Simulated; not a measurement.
# KGaRe3: from a guess to a relaxed structure, part 2 of 2

Where does this trial cell of KGaRe3 go when cell and atoms are let free?

DFT PBE, scalar-relativistic, plane waves, PAW.

## (5) Final relaxation

The end of the coarse run is made exact in the group found at a tolerance of 0.06 Å and reduced to its primitive cell.

The input, input.yaml:

```yaml
crystal:
  lattice:
    - [4.7105953345, 0.0, 0.0]
    - [0.0, 4.7105953345, 0.0]
    - [0.0, 0.0, 4.7105953345]
  atoms:
    - { symbol: K, position: [0.0, 0.0, 0.0] }
    - { symbol: Ga, position: [0.5, 0.5, 0.5] }
    - { symbol: Re, position: [0.5, 0.0, 0.5] }
    - { symbol: Re, position: [0.5, 0.5, 0.0] }
    - { symbol: Re, position: [0.0, 0.5, 0.5] }
basis:
  ecutwfc: 420
kpoints:
  mp_grid: { grid: [8, 8, 8] }
hamiltonian:
  xc: pbe
scf:
  occupations: { method: gaussian, width: 0.1 }
output:
  forces: true
  stress: true
  eigenvalues: true
  write_density: true
  write_potential: true
  elf: true
  volumetric_format: npy
relax:
  adjacent_minimum: "off"
  f_tol: 0.01
  max_steps: 80
  cell: { stress_tol: 0.05 }
```

Run with:

```sh
dft run input.yaml --threads 1 --pin off --max-ram 2048MiB --backend cpu --events-out ev --progress --plain --runs-dir out
```

Standard output, cut to the lines that bear on the results:

```text
Warning: RAYON_NUM_THREADS=1 ignored (pool sized by the plan → 1); use --threads N
[...]
Pseudopotentials: kind: paw
Pseudopotential: K, paw, valence charge 9, recommended cutoff 420 eV (normal), K.paw
Pseudopotential: Ga, paw, valence charge 13, recommended cutoff 420 eV (normal), Ga.paw
Pseudopotential: Re, paw, valence charge 15, recommended cutoff 420 eV (normal), Re.paw
Functional definition: PBE
[...]
Crystal: 5 atoms, lattice volume = 104.527 Å³
Basis set: ecut = 420 eV, 2007 PW (Γ), exchange–correlation on 64×64×64 points (8 copies of the dense FFT grid, shifted against one another)
Bands: 41, of which v1, the nominal top of the filled ones, is band 34 counted from 1 (33 counted from 0)
Symmetry: 48 space group operations
Space group: Pm-3m (ITA 221), of the structure as read, at distance tolerance 4.7e-5 Å
k-points: 35 of 512
[...]
--- Stress (GPa, compression-positive) ---
       -0.000799      -0.000000      -0.000000
       -0.000000      -0.000799      -0.000000
       -0.000000      -0.000000      -0.000799
  P = ⅓ Tr σ = -0.0008 GPa (-0.008 kbar)
--- Band table (eV; the first three rows and the last of 35) ---
[...]
--- Relaxed structure (3 steps of the walk, 3 accepted, 1 SCFs on fresh bases) ---
  F+E_penalty+E_count = -37913.47924978 eV   max|allowed force component| = 1.115e-29 eV/Å   (the final SCF, on the basis selected at the relaxed cell)
  cell:  # Å, volume = 104.1088 Å³
    - [4.704308270574952, 2.407412430484045e-35, -9.62964972193618e-35]
    - [2.407412430484045e-35, 4.704308270574952, 0.0]
    - [-9.62964972193618e-35, 0.0, 4.704308270574952]
  atoms:
    - { symbol: K, position: [-3.066379843225165e-36, -1.084678633904857e-37, 5.536519161204898e-37] }
    - { symbol: Ga, position: [0.5, 0.5, 0.5] }
    - { symbol: Re, position: [0.5, 8.783900593570099e-38, 0.5] }
    - { symbol: Re, position: [0.5, 0.5, 2.1294304464088358e-38] }
    - { symbol: Re, position: [1.192481050035354e-36, 0.5, 0.5] }
```

Wall time 19 s (1 thread of Intel Xeon 6975P-C (Granite Rapids), shared host); peak memory 0.5 GiB.

The steps of the relaxation:

```csv
step,E - E(step 1) (eV/cell),largest force component (eV/Å),pressure (GPa),volume (Å³)
1,0.0000,0.0000,-0.45,104.53
2,-0.0008,0.0000,0.12,104.00
3,-0.0008,0.0000,0.00,104.11
4,-0.0006,0.0000,0.00,104.11
```

Step 1 is the start. Step 4 repeats the geometry before it on a plane-wave basis chosen anew for that cell, so its energy need not be comparable with the rows above.

|  | before | after | change |
| --- | --- | --- | --- |
| a (Å) | 4.711 | 4.704 | -0.1 % |
| b (Å) | 4.711 | 4.704 | -0.1 % |
| c (Å) | 4.711 | 4.704 | -0.1 % |
| volume (Å³/atom) | 20.91 | 20.82 | -0.4 % |
| shortest distance (Å) | 2.355 | 2.352 | -0.1 % |
| space group (0.01 Å) | Pm-3m | Pm-3m | same |

The run keeps the 48 symmetry operations of the start, so it could not have lowered the symmetry.

Density in a lattice plane of the grid's cell (edges 4.70 and 4.70 Å, at 0.500 of the third edge), which holds Ga and Re.

Ten even steps from '0' (0.06 e/Å³) to '9' (51.94 e/Å³):
```
000000000011111000000000
000000000001110000000000
000000000000000000000000
000000000000000000000000
000000000000000000000000
000000000000000000000000
000000000000000000000000
100000000000100000000000
111000000013531000000011
111000000016961000000011
111000000013531000000011
100000000000100000000000
000000000000000000000000
000000000000000000000000
000000000000000000000000
000000000000000000000000
000000000000000000000000
000000000001110000000000
000000000011111000000000
000000000011111000000000
```
Columns run along the first of these edges and rows up along the second, over one cell in 24 and 20 even steps from the bottom left corner. Atoms in the plane (fractional): Ga at (0.50, 0.50), Re at (0.50, 0.00), Re at (0.00, 0.50).

ELF in the same plane.

Ten even steps from ' ' (0.04) to '@' (0.75):
```
..::::--====--==**@@@@##**##@@@@**==--====--::::
::::--======----==##%%@@@@@@%%##==----======--::
----====++++==--::==**%%%%%%**==::--==++++====--
========++++++--------==++==--------++++++======
--------==++++++==================++++++==------
++++------==++++++==============++++++==------++
%%%%**==::--==++==--------------==++==--::==**%%
@@@@@@##==--======--....  ....--======--==##@@@@
**##@@@@**======--::          ::--======**@@@@##
::++@@@@##======--..    **    ..--======##@@@@++
**##@@@@**======--::          ::--======**@@@@##
@@@@@@##==--======--....  ....--======--==##@@@@
%%%%**==::--==++==--------------==++==--::==**%%
++++------==++++++==============++++++==------++
--------==++++++==================++++++==------
========++++++--------==++==--------++++++======
----====++++==--::==**%%%%%%**==::--==++++====--
::::--======----==##%%@@@@@@%%##==----======--::
..::::--====--==**@@@@##**##@@@@**==--====--::::
....::----==--++%%@@@@++::++@@@@%%++--==----::..
```
Columns run along the first of these edges and rows up along the second, over one cell in 24 and 20 even steps from the bottom left corner. Atoms in the plane (fractional): Ga at (0.50, 0.50), Re at (0.50, 0.00), Re at (0.00, 0.50).

Both are smooth fields of the valence electrons: close to the nuclei they are not physical.

Maxima of ELF outside the ion cores: 0.46 beside Ga, off the lines to its neighbours, 1.4 Å from Ga.

## (6) Variant: f_tol 0.02, max_displacement 0.1

input.yaml, as its differences from that of step 5:

```diff
@@ -21,12 +21,9 @@
   forces: true
+  eigenvalues: true
   stress: true
-  eigenvalues: true
-  write_density: true
-  write_potential: true
-  elf: true
-  volumetric_format: npy
 relax:
   adjacent_minimum: "off"
-  f_tol: 0.01
+  f_tol: 0.02
   max_steps: 80
   cell: { stress_tol: 0.05 }
+  max_displacement: 0.1
```

Run with:

```sh
dft run input.yaml --threads 1 --pin off --max-ram 2048MiB --backend cpu --events-out ev --progress --plain --runs-dir out
```

Standard output, cut to the lines that bear on the results:

```text
Warning: RAYON_NUM_THREADS=1 ignored (pool sized by the plan → 1); use --threads N
[...]
Pseudopotentials: kind: paw
Pseudopotential: K, paw, valence charge 9, recommended cutoff 420 eV (normal), K.paw
Pseudopotential: Ga, paw, valence charge 13, recommended cutoff 420 eV (normal), Ga.paw
Pseudopotential: Re, paw, valence charge 15, recommended cutoff 420 eV (normal), Re.paw
Functional definition: PBE
[...]
Crystal: 5 atoms, lattice volume = 104.527 Å³
Basis set: ecut = 420 eV, 2007 PW (Γ), exchange–correlation on 64×64×64 points (8 copies of the dense FFT grid, shifted against one another)
Bands: 41, of which v1, the nominal top of the filled ones, is band 34 counted from 1 (33 counted from 0)
Symmetry: 48 space group operations
Space group: Pm-3m (ITA 221), of the structure as read, at distance tolerance 4.7e-5 Å
k-points: 35 of 512
[...]
       -0.000000      -0.000000      -0.000792
  P = ⅓ Tr σ = -0.0008 GPa (-0.008 kbar)
--- Band table (eV; the first three rows and the last of 35) ---
[...]
--- Relaxed structure (3 steps of the walk, 3 accepted, 1 SCFs on fresh bases) ---
  F+E_penalty+E_count = -37913.47924979 eV   max|allowed force component| = 2.966e-29 eV/Å   (the final SCF, on the basis selected at the relaxed cell)
  cell:  # Å, volume = 104.1088 Å³
    - [4.70430817579772, 5.138320906314383e-34, -1.6049416203226964e-34]
    - [4.496344258185304e-34, 4.70430817579772, 0.0]
    - [-3.209883240645393e-35, 0.0, 4.70430817579772]
  atoms:
    - { symbol: K, position: [-6.473468557786478e-36, -6.58792544598327e-38, 5.536519161015874e-37] }
    - { symbol: Ga, position: [0.49999999999999994, 0.49999999999999994, 0.49999999999999994] }
    - { symbol: Re, position: [0.49999999999999994, 7.719185369452531e-38, 0.49999999999999994] }
    - { symbol: Re, position: [0.49999999999999994, 0.49999999999999994, 2.1294304488566874e-38] }
    - { symbol: Re, position: [2.044253228672585e-36, 0.49999999999999994, 0.49999999999999994] }
```

Run time: 18 s. Hardware: 1 thread of Intel Xeon 6975P-C (Granite Rapids), shared host; peak memory 0.5 GiB.

| run | ending | energy change | pressure (GPa) | gap (eV) | force (eV/Å) | cycles | time |
| --- | --- | --- | --- | --- | --- | --- | --- |
| step 5 | converged | 0 | 0.0 | 0.00 | 0.00 | - | 19 s |
| variant | converged | 0.0 meV/atom | 0.0 | 0.00 | 0.00 | - | 18 s |

Energy and cycle count are those of the reference, so the change (convergence setting and walk settings) left the result and the number of cycles as they were.

## (7) What came out

The summary covers parts 1 to 2. Changes of volume or cell count from the first structure of part 1.

```
                              quantity                                                                      value
symmetry at the end (tolerance 0.05 Å)                                                space group Pm-3m (No. 221)
                     conventional cell  a = 4.704 Å, b = 4.704 Å, c = 4.704 Å, α = 90.00°, β = 90.00°, γ = 90.00°
                                volume                                                              20.82 Å³/atom
              energy over the elements                                                              +2.31 eV/atom
                       gap on the mesh                                                               none (metal)
```

In words: The space group Pm-3m (No. 221) is kept, and the volume per atom grows by 9.4 % from the first guess. The formation energy is positive, so the separate elements lie lower. No finished test with a distortion of lower symmetry is shown, so the end may be a saddle point. Spin-orbit coupling is left out for Re. Other magnetic orders were not searched.
